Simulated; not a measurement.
**Molecular dynamics of Na$_{4}$BeAlSi$_{4}$ClO$_{12}$**

Input:

```yaml
accuracy: low
crystal:
  lattice:
    - [-4.4064, 4.4064, 4.52523]
    - [4.4064, -4.4064, 4.52523]
    - [4.4064, 4.4064, -4.52523]
  atoms:
    - { symbol: Na, position: [0.35501417, 0.30732734, 0.334495] }
    - { symbol: Na, position: [0.65086328, -0.0144978, 0.03325482] }
    - { symbol: Na, position: [0.94621293, -0.00175709, 0.58029222] }
    - { symbol: Na, position: [0.96466971, 0.57334426, 0.93244216] }
    - { symbol: Be, position: [0.75027762, 0.24876021, 0.48770065] }
    - { symbol: Al, position: [0.25284101, 0.72753973, 0.49679952] }
    - { symbol: Si, position: [0.73988907, 0.48521556, 0.25783041] }
    - { symbol: Si, position: [0.47792601, 0.73374293, 0.22975897] }
    - { symbol: Si, position: [0.24335246, 0.46827749, 0.72920661] }
    - { symbol: Si, position: [0.51846466, 0.23781642, 0.74985731] }
    - { symbol: Cl, position: [0.00352712, -0.01417536, -0.0290566] }
    - { symbol: O, position: [0.58183401, 0.58493018, 0.28349972] }
    - { symbol: O, position: [0.39834228, 0.67218082, 0.97225466] }
    - { symbol: O, position: [0.31094841, 0.27887679, 0.71171272] }
    - { symbol: O, position: [0.68589729, 0.40603853, 0.00648854] }
    - { symbol: O, position: [0.66874429, 0.97578247, 0.36458194] }
    - { symbol: O, position: [-0.00181869, 0.36463226, 0.66927401] }
    - { symbol: O, position: [0.61851311, 0.27870834, 0.61178693] }
    - { symbol: O, position: [0.66778007, 0.2833822, 0.2898945] }
    - { symbol: O, position: [0.29623376, 0.5484531, 0.57387207] }
    - { symbol: O, position: [0.44812006, -0.00062198, 0.72258184] }
    - { symbol: O, position: [0.98791276, 0.68115509, 0.40710514] }
    - { symbol: O, position: [0.27423895, 0.66938408, 0.26583053] }
basis:
  ecutwfc: 420.0
kpoints:
  mp_grid: { grid: [2, 2, 2] }
hamiltonian:
  xc: pbe
scf:
  occupations: { method: fermi_dirac, width: 0.05 }
  lower_state_search: "off"
md:
  timestep: 1
  n_steps: 390
  ensemble: nve
  temperature: 800.0
  initial_velocities: maxwell_boltzmann
  seed: 736033
```

Launched with:

```bash
$ dft run input.yaml --threads 2 --pin off --max-ram 5120MiB --backend cpu --events-out ev --progress --plain --runs-dir out
```

It goes on from the last frame of an earlier run, with new velocities.

Output, in part (step lines):

```
md step     0: t =     0.00 fs  T =   800.0 K  F+E_penalty+E_count = -17037.40036422 eV  E_kin = 2.274976 eV  conserved = -17035.12538824 eV  (8 SCF iters)
md step     1: t =     1.00 fs  T =   802.3 K  F+E_penalty+E_count = -17037.40701017 eV  E_kin = 2.281501 eV  conserved = -17035.12550948 eV  (8 SCF iters)
md step     2: t =     2.00 fs  T =   789.0 K  F+E_penalty+E_count = -17037.36914053 eV  E_kin = 2.243829 eV  conserved = -17035.12531169 eV  (8 SCF iters)
md step     3: t =     3.00 fs  T =   761.6 K  F+E_penalty+E_count = -17037.29054645 eV  E_kin = 2.165764 eV  conserved = -17035.12478293 eV  (8 SCF iters)
md step     4: t =     4.00 fs  T =   723.1 K  F+E_penalty+E_count = -17037.18024402 eV  E_kin = 2.056283 eV  conserved = -17035.12396116 eV  (8 SCF iters)
md step     5: t =     5.00 fs  T =   678.3 K  F+E_penalty+E_count = -17037.05176612 eV  E_kin = 1.928814 eV  conserved = -17035.12295222 eV  (4 SCF iters)
md step     6: t =     6.00 fs  T =   632.8 K  F+E_penalty+E_count = -17036.92139991 eV  E_kin = 1.799470 eV  conserved = -17035.12192992 eV  (3 SCF iters)
md step     7: t =     7.00 fs  T =   592.3 K  F+E_penalty+E_count = -17036.80543704 eV  E_kin = 1.684335 eV  conserved = -17035.12110189 eV  (3 SCF iters)
[... lines left out ...]
md step   390: t =   390.00 fs  T =   531.5 K  F+E_penalty+E_count = -17036.63433291 eV  E_kin = 1.511375 eV  conserved = -17035.12295811 eV  (8 SCF iters)
```

The steps, from the saved trajectory:

```csv
time (fs),T (K),potential energy less start (eV),conserved less start (meV/atom)
0,800,0.000,0.00
13,561,0.683,0.10
26,492,0.880,0.16
39,513,0.819,0.13
52,576,0.639,0.07
65,435,1.041,0.13
78,415,1.099,0.17
91,488,0.891,0.12
104,488,0.890,0.08
117,568,0.661,0.09
130,436,1.038,0.19
143,536,0.754,0.13
156,548,0.720,0.11
169,634,0.475,0.09
182,555,0.700,0.11
195,479,0.915,0.15
208,587,0.608,0.09
221,477,0.921,0.14
234,579,0.632,0.11
247,450,0.999,0.17
260,503,0.847,0.10
273,489,0.888,0.10
286,496,0.869,0.13
299,440,1.026,0.16
312,481,0.909,0.13
325,583,0.619,0.08
338,517,0.807,0.15
351,607,0.552,0.10
364,523,0.790,0.13
377,531,0.767,0.10
390,531,0.766,0.11
```

All steps were run. The conserved energy stayed within 0.21 meV per atom of its start (net change 0.11 meV per atom), so the integration is sound. A run of 0.39 ps of so small a system gives no equilibrium averages. Limits of this set-up: low accuracy level.

Mean squared displacements from the first frame to the last, about the centre of mass: Na 0.09 Å², Be 0.01 Å², Al 0.04 Å², Si 0.01 Å², Cl 0.14 Å², O 0.06 Å².

Last frame:

```xyz
23
Lattice="-4.4064 4.4064 4.5252 4.4064 -4.4064 4.5252 4.4064 4.4064 -4.5252" Properties=species:S:1:pos:R:3
Na 1.389 1.668 1.586
Na -2.942 3.288 2.766
Na -1.207 6.863 1.536
Na 2.482 5.620 2.589
Be -0.168 4.401 2.288
Al 4.384 -0.081 2.192
Si -0.039 2.256 4.458
Si 2.141 -0.124 4.445
Si 4.224 2.145 -0.098
Si 1.991 4.548 -0.022
Cl -0.413 0.156 -0.148
O 1.110 1.153 3.940
O 5.548 3.005 0.446
O 2.903 3.230 -0.385
O -1.343 1.423 4.878
O 2.821 0.270 5.920
O 4.582 1.351 -1.474
O 1.022 4.214 1.292
O -0.494 3.195 3.312
O 3.792 1.275 1.226
O 1.310 5.117 -1.417
O 0.479 2.886 5.890
O 3.167 -0.555 3.298
```

Run time: 30 min on 2 threads of Arm Neoverse V1 (shared host), peak memory 0.9 GiB.
